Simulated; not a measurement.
# HfWC2: a listed cell, distorted in several ways

Aim: see how energy, forces, stress and gap of HfWC2 answer to moves of single atoms, distortions that keep the symmetry. Nothing is relaxed unless a step says so.

Program: an electronic-structure code. Level of theory: DFT PBEsol, scalar-relativistic, plane waves, PAW. These are calculated values, not measurements.

## 1. The starting structure

It takes space group R-3m (No. 166, trigonal). Conventional cell: a = 3.176 Å, b = 3.176 Å, c = 15.639 Å, α = 90.00°, β = 90.00°, γ = 120.00°. Around Hf (site symmetry -3m) lie 6 C at 2.29 Å. Around W (site symmetry -3m) lie 6 C at 2.21 Å. Around C (site symmetry 3m) lie 3 W at 2.21 Å and 3 Hf at 2.29 Å.

As a file:

```
CELL_PARAMETERS angstrom
1.58808 0.91688 5.21307
-1.58808 0.91688 5.21307
0.00000 -1.83376 5.21307
ATOMIC_POSITIONS crystal
Hf 0.00000 0.00000 0.00000
W 0.50000 0.50000 0.50000
C 0.24575 0.24575 0.24575
C 0.75425 0.75425 0.75425
```

The structure comes from the Materials Project (structure only).

## 2. A distortion that keeps the symmetry

The change: strain xx, yy, zz, yz, xz, xy = +2.5, +2.5, +5.5, +0.0, +0.0, +0.0 %; atoms moved by 0.15 Å root mean square, at most 0.21 Å.

input.yaml reads:

```yaml
crystal:
  lattice:
    - [1.6276857192, 0.9397447881, 5.4994779448]
    - [-1.6276857192, 0.9397447881, 5.4994779448]
    - [0.0, -1.8794895762, 5.4994779448]
  atoms:
    - { symbol: Hf, position: [0.0, 0.0, 0.0] }
    - { symbol: W, position: [0.5, 0.5, 0.5] }
    - { symbol: C, position: [0.2321878902, 0.2321878902, 0.2321878902] }
    - { symbol: C, position: [0.7678121098, 0.7678121098, 0.7678121098] }
basis:
  ecutwfc: 420
kpoints:
  mp_grid: { grid: [15, 15, 15] }
hamiltonian:
  xc: pbesol
scf:
  occupations: { method: gaussian, width: 0.1 }
output:
  forces: true
  stress: true
  eigenvalues: true
```

What it wrote, shortened:

```text
Warning: RAYON_NUM_THREADS=1 ignored (pool sized by the plan → 1); use --threads N
[...]
Pseudopotentials: kind: paw
Pseudopotential: Hf, paw, valence charge 26, recommended cutoff 420 eV (normal), Hf.paw
Pseudopotential: W, paw, valence charge 14, recommended cutoff 420 eV (normal), W.paw
Pseudopotential: C, paw, valence charge 4, recommended cutoff 420 eV (normal), C.paw
Functional definition: PBEsol
[...]
Crystal: 4 atoms, lattice volume = 50.472 Å³
Basis set: ecut = 420 eV, 1021 PW (Γ), FFT grids on a1−a3, a2−a3, a3, exchange–correlation on 48×48×80 points (8 copies of the dense FFT grid, shifted against one another)
Bands: 29, of which v1, the nominal top of the filled ones, is band 24 counted from 1 (23 counted from 0)
Symmetry: 12 space group operations
Space group: R-3m (ITA 166), of the structure as read, at distance tolerance 3.7e-5 Å
k-points: 344 of 3375
[...]
SCF iter   1: F=—  HF=-26348.675418 eV  |F-HF|=—  |Δ(HF+E_count)|=         —  Δρ=9.42e-3  dr2=3.85e-2  ethr=1.77e-3  ⟨swp⟩=5.1  Hψ=41836  notcnv=0
[...]
SCF iter   7: F=-26348.665113 eV  HF=-26348.665113 eV  |F-HF|=3.10e-8  |Δ(HF+E_count)|=   1.76e-8  Δρ=5.23e-6  dr2=1.14e-8  ethr=2.08e-10  ⟨swp⟩=7.8  Hψ=43616  notcnv=0
[...]
SCF converged after 7 iterations
Free energy (F): -26348.665113 eV
[...]
E sigma→0 (E₀):  -26348.662264 eV
Entropy (-TS):   -0.005697 eV (-1.424 meV/atom)
Fermi energy:    19.220661 eV
[...]
--- Forces (eV/Å), atoms counted from 1 ---
  atom   1  Hf    -0.00000000     0.00000000    -0.00000000
  atom   2  W     -0.00000000     0.00000000     0.00000000
  atom   3  C      0.00000000    -0.00000000     2.90497665
  atom   4  C      0.00000000     0.00000000    -2.90497665
[...]
--- Stress (GPa, compression-positive) ---
      -22.598885       0.000000       0.000000
        0.000000     -22.598885       0.000000
        0.000000       0.000000     -30.025705
  P = ⅓ Tr σ = -25.0745 GPa (-250.745 kbar)
--- Band table (eV; the first three rows and the last of 344) ---
[...]
```

Wall time 23 s (1 thread of an Arm CPU, shared host); peak memory 0.62 GiB.

## 3. One atom moved

The change: atom 1 (Hf) moved by 0.23 Å.

input.yaml reads:

```yaml
crystal:
  lattice:
    - [1.5880790282, 0.9168778544, 5.2130717811]
    - [-1.5880790282, 0.9168778544, 5.2130717811]
    - [0.0, -1.8337557088, 5.2130717811]
  atoms:
    - { symbol: Hf, position: [-0.0031251557, 0.0724945068, -0.0467492904] }
    - { symbol: W, position: [0.5, 0.5, 0.5] }
    - { symbol: C, position: [0.245752, 0.245752, 0.245752] }
    - { symbol: C, position: [0.754248, 0.754248, 0.754248] }
basis:
  ecutwfc: 420
kpoints:
  mp_grid: { grid: [15, 15, 15] }
hamiltonian:
  xc: pbesol
scf:
  occupations: { method: gaussian, width: 0.1 }
output:
  forces: true
  stress: true
  eigenvalues: true
```

What it wrote:

```text
Warning: RAYON_NUM_THREADS=1 ignored (pool sized by the plan → 1); use --threads N
basis.fft_grid_basis auto: the FFT boxes are laid along the combinations [[1, 0, -1], [0, 1, -1], [0, 0, 1]] of the cell's own vectors, 3.176, 3.176 and 5.526 Å long. The dense box has 24×24×40 points. Along the cell's own vectors, as sized, it would have 40×40×40, 2.78 times as many. basis.fft_grid_basis: typed keeps the cell's own vectors: state it where this run's energies or levels are differenced outside the engine with another run's, or held beside a run that keeps those vectors.
Engine: dft, aarch64-unknown-linux-gnu
[... 5 set-up lines as earlier in the session ...]
  exchange = pbesol_x
  correlation = pbesol_c
Crystal: 4 atoms, lattice volume = 45.544 Å³
Basis set: ecut = 420 eV, 893 PW (Γ), FFT grids on a1−a3, a2−a3, a3, exchange–correlation on 48×48×80 points (8 copies of the dense FFT grid, shifted against one another)
Bands: 29, of which v1, the nominal top of the filled ones, is band 24 counted from 1 (23 counted from 0)
Symmetry: 1 space group operations
Space group: P1 (ITA 1), of the structure as read, at distance tolerance 3.6e-5 Å
k-points: 1688 of 3375 (time reversal used)
Non-local potential: Hf, projectors of the file, l = 0: 3, l = 1: 2, l = 2: 2, l = 3: 3
Non-local potential: W, projectors of the file, l = 0: 3, l = 1: 2, l = 2: 2, l = 3: 1
Non-local potential: C, projectors of the file, l = 0: 2, l = 1: 2, l = 2: 1
PAW form: soft (Blöchl's): semilocal exchange-correlation on the pseudo side does not see the compensation charge
PAW frozen core: Hf, regenerated for the run's functional, and the local potential with it (the file was generated under x = pbe(κ = 0.804, μ = 0.2195149727645171), c = pbe(β = 0.06672455060314922))
PAW frozen core: W, regenerated for the run's functional, and the local potential with it (the file was generated under x = pbe(κ = 0.804, μ = 0.2195149727645171), c = pbe(β = 0.06672455060314922))
PAW frozen core: C, regenerated for the run's functional, and the local potential with it (the file was generated under x = pbe(κ = 0.804, μ = 0.2195149727645171), c = pbe(β = 0.06672455060314922))
PAW one-centre angular grid: Hf, 590 points (default); XC on 64 Gauss nodes
PAW one-centre angular grid: W, 590 points (default); XC on 64 Gauss nodes
PAW one-centre angular grid: C, 110 points (default); XC on 64 Gauss nodes
Initial density: superposition of atomic densities (neutral atoms: chi_scale 0, normalization atom), corrected by the library's trained network
Initial wavefunctions: pseudopotential atomic-orbital guess
Functional: x = pbesol(κ = 0.804, μ = 0.12345679012345678), c = pbesol(β = 0.046)
SCF iter   1: F=—  HF=-26349.680612 eV  |F-HF|=—  |Δ(HF+E_count)|=         —  Δρ=8.38e-3  dr2=3.50e-2  ethr=1.77e-3  ⟨swp⟩=5.0  Hψ=189445  notcnv=0
preconditioner: auto → Kerker (q_TF=auto, 2.752 Å⁻¹)  [metal: Δε(μ)=0.002 eV  Ē_g=14.428 eV  σ=0.100 eV  W_gap=0.01  n_scr=16 (ndim 8)  ℏωp=33.9 eV  f_vac=0.000  D(μ)=1.18/eV (n_scr^D=2)]
SCF iter   2: F=—  HF=-26349.674011 eV  |F-HF|=—  |Δ(HF+E_count)|=   6.60e-3  Δρ=3.30e-3  dr2=3.69e-3  ethr=7.29e-5  ⟨swp⟩=3.0  Hψ=100307  notcnv=0
SCF iter   3: F=—  HF=-26349.673337 eV  |F-HF|=—  |Δ(HF+E_count)|=   6.74e-4  Δρ=1.27e-3  dr2=5.65e-4  ethr=7.70e-6  ⟨swp⟩=3.1  Hψ=108804  notcnv=0
SCF iter   4: F=—  HF=-26349.673250 eV  |F-HF|=—  |Δ(HF+E_count)|=   8.69e-5  Δρ=4.94e-4  dr2=8.38e-5  ethr=1.18e-6  ⟨swp⟩=4.0  Hψ=122818  notcnv=0
```

Run time: 2.3 min. Hardware: 1 thread of an Arm CPU, shared host.

The run hit its time limit, so its numbers aren't used.

## 4. All points side by side

| step | case | energy (meV/atom) | pressure (GPa) | largest force (eV/Å) | gap on the mesh (eV) |
| --- | --- | --- | --- | --- | --- |
| 2 | a distortion that keeps the symmetry | +0.0 | -25.1 | 2.90 | 0.00 |
| 3 | one atom moved | timeout |  |  |  |

Energies are counted from step 2, with the smearing taken to zero. A gap of 0.00 means none on the mesh at this level.

**Reading.** The runs treat Hf, W without spin-orbit coupling.
